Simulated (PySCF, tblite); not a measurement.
# o-cresol (C7H8O): geometry, infrared bands, NMR shifts, spin-spin couplings and electronic excitations

Wanted: the infrared bands, NMR shifts, spin-spin couplings and electronic excitations of o-cresol (C7H8O) (`Cc1ccccc1O`), by calculation.

Programs: tblite 0.8.0 and PySCF 2.14.0, with density-fitted response routines of our own. Each step states its level of theory. These are calculated values for one molecule in the gas phase, unless marked as measured. Atoms count from 0, in the outputs and in this text.

### 1 The molecule as given

16 atoms, charge 0, multiplicity 1; geometry from: GFN2-xTB.

Bonds of the start (Å): C0–C1 1.50, C1–C2 1.39, C2–C3 1.38, C3–C4 1.38, C4–C5 1.38, C5–C6 1.39, C6–O7 1.36, C6–C1 1.40, C0–H8 1.09, C0–H9 1.09, C0–H10 1.09, C2–H11 1.08, C3–H12 1.08, C4–H13 1.08, C5–H14 1.08, O7–H15 0.96.

### 2 Infrared spectrum with GFN2-xTB

The job: settings as JSON, then the geometry in Å.

```
{"job": {"kind": "ir", "xc": "GFN2-xTB", "basis": "xTB"}, "charge": 0, "multiplicity": 1}
C     -1.941047    -0.705470    -0.478954
C     -0.523662    -0.306826    -0.171393
C      0.526400    -1.190578    -0.370486
C      1.833237    -0.832157    -0.091420
C      2.107101     0.433589     0.396759
C      1.077868     1.331312     0.603187
C     -0.234347     0.968917     0.322404
O     -1.207992     1.896304     0.547363
H     -2.374976    -0.058665    -1.243977
H     -1.969607    -1.726163    -0.850245
H     -2.567455    -0.655982     0.413838
H      0.312451    -2.178657    -0.752409
H      2.633323    -1.538454    -0.254189
H      3.123266     0.723784     0.618081
H      1.265404     2.323434     0.982595
H     -2.067564     1.524556     0.317435
```

**Question.** This job is followed by: PBE0-D3(BJ)/def2-SVP geometry optimisation, gas phase; GIAO PBE0/pcSseg-1 NMR shielding, non-relativistic, gas phase; B3LYP/pcJ-1 indirect spin-spin coupling, non-relativistic, gas phase; TDDFT PBE0/def2-SVPD, vertical, gas phase, core orbitals frozen in the response; GIAO WP04/pcSseg-1 NMR shielding, non-relativistic, gas phase. What will the session give for the following? strongest single infrared mode (GFN2-xTB); zero-point energy (GFN2-xTB); point group; rotational constants (main isotopes); 13C shifts against TMS (PBE0/pcSseg-1); 1H shifts against TMS (PBE0/pcSseg-1, means over atoms taken as alike); 17O shifts against H2O (PBE0/pcSseg-1); largest coupling of the table (B3LYP/pcJ-1); lowest singlet (PBE0/def2-SVPD); brightest single state of those computed; lowest triplet; vertical ionisation energy (ΔSCF); range of the shift of O7.

**Answer**, as computed:

```
                                                              quantity                                               value
                             strongest single infrared mode (GFN2-xTB)                               1160 cm⁻¹, 137 km/mol
                                          zero-point energy (GFN2-xTB)                                       80.8 kcal/mol
                                                           point group                                                  Cs
                                  rotational constants (main isotopes)                                3.28, 2.20, 1.33 GHz
                                13C shifts against TMS (PBE0/pcSseg-1)  160.7, 135.5, 134.4, 124.2, 122.2, 118.8, 16.0 ppm
1H shifts against TMS (PBE0/pcSseg-1, means over atoms taken as alike)              7.29, 7.19, 6.98, 6.89, 4.16, 2.16 ppm
                                17O shifts against H2O (PBE0/pcSseg-1)                                           120.6 ppm
                           largest coupling of the table (B3LYP/pcJ-1)                            1J(C,H) C3–H12, 168.7 Hz
                                       lowest singlet (PBE0/def2-SVPD)                         5.14 eV (241 nm), f = 0.036
                              brightest single state of those computed                         state 7, 6.85 eV, f = 0.651
                                                        lowest triplet                                             3.97 eV
                                     vertical ionisation energy (ΔSCF)                                             8.28 eV
                                              range of the shift of O7                                  112.3 to 120.6 ppm
```

In words: All 42 modes are real, so the xTB geometry is a minimum. The strongest single mode, at 1160 cm⁻¹, is carried by H15, H14, H13. GFN2-xTB is a fitted tight-binding method: band positions and strengths are rough. Its intensities can rank the bands wrongly. The optimisation took 4 steps and gained 0.040 eV; among the close pairs (by a distance rule), C0–H8 changed most, from 1.092 to 1.105 Å. NICS(1)zz of -27 ppm above the planar ring from C1 marks a diatropic (aromatic) ring current. In the run at B3LYP/pcJ-1, the largest coupling of the table is C3–H12, 168.7 Hz, of which the Fermi-contact term gives 167.3 Hz. The lowest singlet, at 5.14 eV, is HOMO→LUMO 0.78, HOMO−1→LUMO+1 0.22 and is weak; of the 10 states computed, the strongest absorption comes from state 7 at 6.85 eV. The lowest triplet lies 1.17 eV below the lowest singlet (triplets in Tamm-Dancoff, singlets in full TDDFT). The orbital energy would give 6.43 eV for ionisation, ΔSCF gives 8.28 eV. The dipole moment, 1.73 D, compares with 1.45 D measured (one conformer here). Across the 2 runs the shift of O7 moves most, between 112.3 (WP04/pcSseg-1) and 120.6 ppm (PBE0/pcSseg-1).

**Sources of the measured values.**

From Muller, Mokrushina, Arlt, J. Chem. Eng. Data 57 (2012) 1231, supporting information: dipole moment (phase not stated) 1.451 D.

Wall-clock times with 16 atoms in the input, where recorded: WP04/pcSseg-1 NMR shielding, 18 s; PBE0/pcSseg-1 NMR shielding, 22 s; PBE0-D3(BJ)/def2-SVP geometry optimisation, 49 s; B3LYP/pcJ-1 indirect spin-spin coupling, 61 s; TDDFT PBE0/def2-SVPD, 2.2 min. They ran on one thread (processor not recorded). Each time covers all that its run computed.
